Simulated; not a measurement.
# InSn2Te3 (P-3m1): convergence with k mesh

Aim: find how far k mesh must go before the results for InSn2Te3 settle, at LDA. This setting moves, with any that are tied to it; all else stays.

Program: an electronic-structure code. These are calculated values, not measurements. Logs are shortened: lines on timing, memory, paths and dates and some standing lists are left out, and cuts for length are marked.

## Step 1: The structure

The structure is trigonal, space group P-3m1 (No. 164). The conventional cell has a = 4.460 Å, b = 4.460 Å, c = 11.001 Å, α = 90.00°, β = 90.00°, γ = 120.00°. Te (site symmetry -3m) is surrounded by 6 Sn at 3.17 Å. Te (site symmetry 3m) is surrounded by 3 Sn at 3.15 Å and 3 In at 3.16 Å. Around Sn (site symmetry 3m) lie 6 Te at 3.15 to 3.17 Å. In (site symmetry -3m) has 6 Te at 3.16 Å as nearest neighbours.

The cell comes from a database or a generator and needn't be the stable form of this composition.

## Step 2: With k mesh 2 × 2 × 1

File input.yaml:

```yaml
crystal:
  lattice:
    - [4.4597048946, 0.0, 0.0]
    - [-2.2298524473, 3.8622177321, 0.0]
    - [0.0, 0.0, 11.00148417]
  atoms:
    - { symbol: Te, position: [0.0, 0.0, 0.5] }
    - { symbol: Te, position: [0.6666666667, 0.3333333333, 0.83424282] }
    - { symbol: Te, position: [0.3333333333, 0.6666666667, 0.16575718] }
    - { symbol: Sn, position: [0.6666666667, 0.3333333333, 0.33133333] }
    - { symbol: Sn, position: [0.3333333333, 0.6666666667, 0.66866667] }
    - { symbol: In, position: [0.0, 0.0, 0.0] }
hamiltonian:
  xc: lda
  pseudopotentials: { kind: paw }
kpoints:
  mp_grid: { grid: [2, 2, 1] }
scf:
  occupations: { method: fermi_dirac, width: 0.1 }
output:
  forces: true
  stress: true
  eigenvalues: true
```

Potentials or basis: built-in PAW.

Command:

```bash
$ dft run input.yaml --threads 2 --pin off --max-ram 5632MiB --backend cpu --events-out ev --progress --plain --runs-dir out
```

It took 0.82 s on 2 threads of Arm Neoverse V2, shared host; peak memory 0.39 GiB.

Results:

```yaml
Free_energy: -37699.2102 eV
Pressure: -3.2 GPa
Largest_force: 0.333 eV/Å
Band_gap_on_the_k_mesh: none (metal or under the smearing width)
```

## Step 3: With k mesh 3 × 3 × 1

input.yaml: that of step 2 with these lines changed.

```diff
@@ -16,3 +16,3 @@
 kpoints:
-  mp_grid: { grid: [2, 2, 1] }
+  mp_grid: { grid: [3, 3, 1] }
 scf:
```

Potentials or basis: built-in PAW.

Command:

```bash
$ dft run input.yaml --threads 2 --pin off --max-ram 5632MiB --backend cpu --events-out ev --progress --plain --runs-dir out
```

It took 1.1 s on 2 threads of Arm Neoverse V2, shared host; peak memory 0.43 GiB.

What came out:

```yaml
Free_energy: -37699.6317 eV
Pressure: -3.7 GPa
Largest_force: 0.283 eV/Å
Band_gap_on_the_k_mesh: none (metal or under the smearing width)
```

## Step 4: With k mesh 3 × 3 × 2

input.yaml: that of step 3 with these lines changed.

```diff
@@ -16,3 +16,3 @@
 kpoints:
-  mp_grid: { grid: [3, 3, 1] }
+  mp_grid: { grid: [3, 3, 2] }
 scf:
```

Command:

```bash
$ dft run input.yaml --threads 2 --pin off --max-ram 5632MiB --backend cpu --events-out ev --progress --plain --runs-dir out
```

Run time: 1.7 s. Hardware: 2 threads of Arm Neoverse V2, shared host; peak memory 0.47 GiB.

Results:

```
Free energy            : -37699.4506 eV
Pressure               : -3.0 GPa
Largest force          : 0.232 eV/Å
Band gap on the k mesh : none (metal or under the smearing width)
```

## Step 5: With k mesh 4 × 4 × 2

input.yaml: that of step 4 with these lines changed.

```diff
@@ -16,3 +16,3 @@
 kpoints:
-  mp_grid: { grid: [3, 3, 2] }
+  mp_grid: { grid: [4, 4, 2] }
 scf:
```

Command:

```bash
$ dft run input.yaml --threads 2 --pin off --max-ram 5632MiB --backend cpu --events-out ev --progress --plain --runs-dir out
```

Wall time 2 s (2 threads of Arm Neoverse V2, shared host); peak memory 0.48 GiB.

What came out:

- Free energy: -37699.4775 eV
- Pressure: -3.1 GPa
- Largest force: 0.179 eV/Å
- Band gap on the k mesh: none (metal or under the smearing width)

## Step 6: With k mesh 5 × 5 × 2

input.yaml: that of step 5 with these lines changed.

```diff
@@ -16,3 +16,3 @@
 kpoints:
-  mp_grid: { grid: [4, 4, 2] }
+  mp_grid: { grid: [5, 5, 2] }
 scf:
```

Potentials or basis: built-in PAW.

Command:

```bash
$ dft run input.yaml --threads 2 --pin off --max-ram 5632MiB --backend cpu --events-out ev --progress --plain --runs-dir out
```

Run time: 2.5 s. Hardware: 2 threads of Arm Neoverse V2, shared host; peak memory 0.49 GiB.

The run converged. Its results:

```yaml
Free_energy: -37699.4504 eV
Pressure: -3.0 GPa
Largest_force: 0.113 eV/Å
Band_gap_on_the_k_mesh: none (metal or under the smearing width)
```

## Step 7: With k mesh 6 × 6 × 3

input.yaml: that of step 6 with these lines changed.

```diff
@@ -16,3 +16,3 @@
 kpoints:
-  mp_grid: { grid: [5, 5, 2] }
+  mp_grid: { grid: [6, 6, 3] }
 scf:
```

Command:

```bash
$ dft run input.yaml --threads 2 --pin off --max-ram 5632MiB --backend cpu --events-out ev --progress --plain --runs-dir out
```

Wall time 3.8 s (2 threads of Arm Neoverse V2, shared host); peak memory 0.52 GiB.

Results (log left out):

```yaml
Free_energy: -37699.3932 eV
Pressure: -2.8 GPa
Largest_force: 0.067 eV/Å
Band_gap_on_the_k_mesh: none (metal or under the smearing width)
```

## Step 8: With k mesh 8 × 8 × 3

input.yaml: that of step 7 with these lines changed.

```diff
@@ -16,3 +16,3 @@
 kpoints:
-  mp_grid: { grid: [6, 6, 3] }
+  mp_grid: { grid: [8, 8, 3] }
 scf:
```

Command:

```bash
$ dft run input.yaml --threads 2 --pin off --max-ram 5632MiB --backend cpu --events-out ev --progress --plain --runs-dir out
```

Run time: 5.8 s. Hardware: 2 threads of Arm Neoverse V2, shared host; peak memory 0.55 GiB.

The run converged. Its results:

```
Free energy            : -37699.3699 eV
Pressure               : -2.8 GPa
Largest force          : 0.031 eV/Å
Band gap on the k mesh : none (metal or under the smearing width)
```

## Step 9: With k mesh 10 × 10 × 4

input.yaml: that of step 8 with these lines changed.

```diff
@@ -16,3 +16,3 @@
 kpoints:
-  mp_grid: { grid: [8, 8, 3] }
+  mp_grid: { grid: [10, 10, 4] }
 scf:
```

Potentials or basis: built-in PAW.

Command:

```bash
$ dft run input.yaml --threads 2 --pin off --max-ram 5632MiB --backend cpu --events-out ev --progress --plain --runs-dir out
```

Wall time 10 s (2 threads of Arm Neoverse V2, shared host); peak memory 0.67 GiB.

It converged, with:

| Quantity | Value |
| --- | --- |
| Free energy | -37699.3515 eV |
| Pressure | -2.8 GPa |
| Largest force | 0.034 eV/Å |
| Band gap on the k mesh | none (metal or under the smearing width) |

## Step 10: With k mesh 11 × 11 × 4

input.yaml: that of step 9 with these lines changed.

```diff
@@ -16,3 +16,3 @@
 kpoints:
-  mp_grid: { grid: [10, 10, 4] }
+  mp_grid: { grid: [11, 11, 4] }
 scf:
```

Potentials or basis: built-in PAW.

Command:

```bash
$ dft run input.yaml --threads 2 --pin off --max-ram 5632MiB --backend cpu --events-out ev --progress --plain --runs-dir out
```

Output:

```text
Warning: RAYON_NUM_THREADS=2 ignored (pool sized by the plan → 2); use --threads N
Engine: dft, aarch64-unknown-linux-gnu
Pseudopotentials: kind: paw
Pseudopotential: Te, paw, valence charge 16, recommended cutoff 420 eV (normal), Te.paw
Pseudopotential: Sn, paw, valence charge 14, recommended cutoff 420 eV (normal), Sn.paw
Pseudopotential: In, paw, valence charge 13, recommended cutoff 420 eV (normal), In.paw
Functional definition: SPW92
  exchange = slater_x
  correlation = pw_c
Crystal: 6 atoms, lattice volume = 189.493 Å³
Basis set: ecut = 420 eV, 3715 PW (Γ)
Bands: 54, of which v1, the nominal top of the filled ones, is band 45 counted from 1 (44 counted from 0)
Symmetry: 12 space group operations
Space group: P-3m1 (ITA 164), of the structure as read, at distance tolerance 5.7e-5 Å
k-points: 58 of 484
Non-local potential: Te, projectors of the file, l = 0: 2, l = 1: 2, l = 2: 2, l = 3: 2
Non-local potential: Sn, projectors of the file, l = 0: 2, l = 1: 2, l = 2: 2, l = 3: 2
Non-local potential: In, projectors of the file, l = 0: 2, l = 1: 2, l = 2: 2, l = 3: 2
PAW form: soft (Blöchl's): semilocal exchange-correlation on the pseudo side does not see the compensation charge
PAW frozen core: Te, regenerated for the run's functional, and the local potential with it (the file was generated under x = pbe(κ = 0.804, μ = 0.2195149727645171), c = pbe(β = 0.06672455060314922))
PAW frozen core: Sn, regenerated for the run's functional, and the local potential with it (the file was generated under x = pbe(κ = 0.804, μ = 0.2195149727645171), c = pbe(β = 0.06672455060314922))
PAW frozen core: In, regenerated for the run's functional, and the local potential with it (the file was generated under x = pbe(κ = 0.804, μ = 0.2195149727645171), c = pbe(β = 0.06672455060314922))
PAW one-centre angular grid: Te, 590 points (default); XC on 64 Gauss nodes
PAW one-centre angular grid: Sn, 590 points (default); XC on 64 Gauss nodes
PAW one-centre angular grid: In, 590 points (default); XC on 64 Gauss nodes
Initial density: superposition of atomic densities (neutral atoms: chi_scale 0, normalization atom), corrected by the library's trained network
Initial wavefunctions: pseudopotential atomic-orbital guess
Functional: x = slater, c = lda
SCF iter   1: F=—  HF=-37699.368601 eV  |F-HF|=—  |Δ(HF+E_count)|=         —  Δρ=5.23e-3  dr2=3.43e-2  ethr=1.77e-3  ⟨swp⟩=8.1  Hψ=13296  notcnv=0  defer=1
preconditioner: auto → LDOS  [metal: Δε(μ)=0.016 eV  Ē_g=10.386 eV  σ=0.100 eV  W_gap=0.04  n_scr=50 (ndim 8)  ℏωp=16.8 eV  f_vac=0.012  D(μ)=2.66/eV (n_scr^D=4)  β→1.0]
SCF iter   2: F=—  HF=-37699.355657 eV  |F-HF|=—  |Δ(HF+E_count)|=   1.29e-2  Δρ=2.57e-3  dr2=9.85e-3  ethr=3.86e-5  ⟨swp⟩=2.8  Hψ=6511  notcnv=0  defer=26
SCF iter   3: F=—  HF=-37699.350126 eV  |F-HF|=—  |Δ(HF+E_count)|=   5.53e-3  Δρ=6.62e-4  dr2=4.89e-4  ethr=1.11e-5  ⟨swp⟩=2.0  Hψ=4784  notcnv=0  defer=26
SCF iter   4: F=—  HF=-37699.349934 eV  |F-HF|=—  |Δ(HF+E_count)|=   1.91e-4  Δρ=8.93e-5  dr2=1.67e-5  ethr=5.50e-7  ⟨swp⟩=2.0  Hψ=4588  notcnv=0  defer=26
SCF iter   5: F=—  HF=-37699.349952 eV  |F-HF|=—  |Δ(HF+E_count)|=   1.72e-5  Δρ=2.87e-5  dr2=1.40e-6  ethr=1.87e-8  ⟨swp⟩=2.0  Hψ=5674  notcnv=0  defer=26
SCF iter   6: F=—  HF=-37699.349951 eV  |F-HF|=—  |Δ(HF+E_count)|=   4.32e-7  Δρ=6.93e-6  dr2=2.31e-7  ethr=1.58e-9  ⟨swp⟩=2.0  Hψ=4785  notcnv=0  defer=26
SCF iter   7: F=-37699.349951 eV  HF=-37699.349951 eV  |F-HF|=1.94e-8  |Δ(HF+E_count)|=   3.99e-8  Δρ=2.92e-6  dr2=2.00e-8  ethr=1.12e-10  ⟨swp⟩=9.8  Hψ=14472  notcnv=0
SCF 1 converged in 7 iterations: F = -37699.349951 eV  dr2 = 2.00e-8
SCF converged after 7 iterations
Free energy (F): -37699.349951 eV
Harris-Foulkes:  -37699.349951 eV  (|F-HF|=1.94e-8)
Internal energy: -37699.263138 eV  (E = F + TS)
E sigma→0 (E₀):  -37699.306544 eV
Entropy (-TS):   -0.086814 eV (-14.469 meV/atom)
Fermi energy:    8.608570 eV
--- Per-component energies (eV) ---
  E_band       = -1043.656194
  E_kinetic    = 1158.837265
  E_local      = -6805.734316  (includes V_loc(G=0)·N_el)
  E_nonlocal   = -601.241762
  E_hartree    = 3983.289134
  E_xc         = -1344.000533
  E_vxc        = -613.312192  (∫ρ·V_xc dr)
  E_paw        = -25527.564900  (= ΣΔE_a)
  E_vpaw       = -2148.788280  (= ΣTr[D̂ρ^β])
  E_aug_tail   = -0.000576  (compensation charges beyond the density's cutoff)
  E_ewald      = -8566.017766
  E_core_change = 3.170316  (= ΣΔE_core)
  E_smearing   = -0.086814  (= −TS)
  E_closure    = -0.000000  (closes the sum)
  Σ components = -37699.349951   (vs F -37699.349951, Δ=0.00e0)
--- Forces (eV/Å), atoms counted from 1 ---
  atom   1  Te     0.00000000     0.00000000     0.00000000
  atom   2  Te    -0.00000000    -0.00000000    -0.03337335
  atom   3  Te     0.00000000     0.00000000     0.03337335
  atom   4  Sn    -0.00000000    -0.00000000    -0.03320242
  atom   5  Sn     0.00000000     0.00000000     0.03320242
  atom   6  In     0.00000000    -0.00000000     0.00000000
  max |Σ_I F_I| component: 6.94e-18 eV/Å
--- Stress (GPa, compression-positive) ---
       -2.686697       0.000000      -0.000000
        0.000000      -2.686697      -0.000000
       -0.000000       0.000000      -2.836574
  P = ⅓ Tr σ = -2.7367 GPa (-27.367 kbar)
--- Band table (eV; the first three rows and the last of 58) ---
  k-point 0: bands = ["-27.9586", "-27.9586", "-27.9555", "-27.9530", "-27.9530", "-27.9379", "-27.9379", "-27.9378", "-27.9378", "-27.9345", "-27.9343", "-27.9333", "-27.9333", "-27.9331", "-27.9331", "-12.7763", "-12.7763", "-12.7736", "-12.7736", "-12.7641", "-12.7633", "-12.7633", "-12.7633", "-12.7603", "-12.7603", "-5.6665", "-5.6665", "-5.6356", "-5.6247", "-5.6247", "-3.6577", "-2.9238", "-2.8316", "1.5073", "2.2103", "4.9160", "6.9882", "7.0220", "7.0220", "7.2528", "7.2528", "7.2928", "7.2928", "8.5497", "8.8445", "10.0478", "10.0478", "10.3821", "10.4804", "10.6652", "10.6652", "12.8563", "12.9741", "12.9741"]
  k-point 1: bands = ["-27.9586", "-27.9586", "-27.9555", "-27.9530", "-27.9530", "-27.9379", "-27.9379", "-27.9378", "-27.9378", "-27.9345", "-27.9343", "-27.9334", "-27.9334", "-27.9331", "-27.9331", "-12.7763", "-12.7763", "-12.7736", "-12.7736", "-12.7641", "-12.7633", "-12.7633", "-12.7633", "-12.7603", "-12.7603", "-5.6665", "-5.6665", "-5.6356", "-5.6247", "-5.6247", "-3.6090", "-3.1681", "-2.6111", "1.2179", "2.6542", "4.5907", "7.0234", "7.0234", "7.2033", "7.2033", "7.2790", "7.3496", "7.3496", "8.2787", "9.0579", "9.8732", "9.8732", "9.9392", "10.9842", "10.9842", "11.0257", "12.5122", "12.6747", "12.6747"]
  k-point 2: bands = ["-27.9586", "-27.9586", "-27.9555", "-27.9530", "-27.9530", "-27.9379", "-27.9379", "-27.9378", "-27.9378", "-27.9345", "-27.9343", "-27.9334", "-27.9334", "-27.9331", "-27.9331", "-12.7763", "-12.7763", "-12.7736", "-12.7736", "-12.7641", "-12.7633", "-12.7633", "-12.7633", "-12.7604", "-12.7604", "-5.6665", "-5.6665", "-5.6356", "-5.6247", "-5.6247", "-3.5193", "-3.3432", "-2.4998", "1.0336", "3.0894", "4.1956", "7.0249", "7.0249", "7.1777", "7.1777", "7.3825", "7.3825", "7.7933", "7.8233", "9.2662", "9.6629", "9.7582", "9.7582", "11.3228", "11.3228", "11.5153", "12.0281", "12.3206", "12.3206"]
  k-point 57: bands = ["-27.9587", "-27.9586", "-27.9550", "-27.9527", "-27.9525", "-27.9381", "-27.9378", "-27.9378", "-27.9376", "-27.9339", "-27.9339", "-27.9329", "-27.9329", "-27.9328", "-27.9326", "-12.7825", "-12.7784", "-12.7781", "-12.7736", "-12.7626", "-12.7611", "-12.7602", "-12.7592", "-12.7574", "-12.7568", "-5.7140", "-5.6934", "-5.6246", "-5.6175", "-5.6171", "-2.2877", "-2.1901", "-2.1345", "1.2088", "1.4092", "2.9347", "4.6987", "4.8169", "5.0050", "5.0082", "5.3298", "5.7396", "8.0538", "8.1396", "8.5884", "9.8960", "10.2608", "10.2641", "12.4524", "13.0838", "13.3528", "13.4089", "13.6109", "13.9711"]
```

Run time: 12 s. Hardware: 2 threads of Arm Neoverse V2, shared host; peak memory 0.72 GiB.

Results:

- Free energy: -37699.3500 eV
- Pressure: -2.7 GPa
- Largest force: 0.033 eV/Å
- Band gap on the k mesh: none (metal or under the smearing width)

## Step 11: Result

```
     k mesh  energy less the tightest run, at zero smearing (meV/atom)  pressure (GPa)  largest force (eV/Å)  SCF cycles  CPU time (s)  peak memory (GiB)
  2 × 2 × 1                                                      18.62           -3.18                 0.333           7           1.4               0.39
  3 × 3 × 1                                                     -44.71           -3.67                 0.283           8             2               0.43
  3 × 3 × 2                                                     -18.83           -3.04                 0.232           8           3.1               0.47
  4 × 4 × 2                                                     -21.56           -3.09                 0.179           8           3.9               0.48
  5 × 5 × 2                                                     -19.09           -2.96                 0.113           7           4.9               0.49
  6 × 6 × 3                                                      -8.01           -2.84                 0.067           7           7.3               0.52
  8 × 8 × 3                                                      -4.24           -2.76                 0.031           7            11               0.55
10 × 10 × 4                                                      -0.35           -2.75                 0.034           7            20               0.67
11 × 11 × 4                                                       0.00           -2.74                 0.033           7            23               0.72
```

Against the tightest run, the energy stays within 1 meV/atom from 10 × 10 × 4 on; the pressure stays within 0.1 GPa from 8 × 8 × 3 on; the largest force stays within 0.005 eV/Å from 8 × 8 × 3 on. Meshes of other sizes hit other points, so gaps and Fermi surfaces needn't settle smoothly. The tightest run that finished is the yardstick and may itself not be fully converged.

Caveats: the PAW data sets come from PBE, with cores solved anew for the run's functional, which leaves a small shift of forces and pressure.
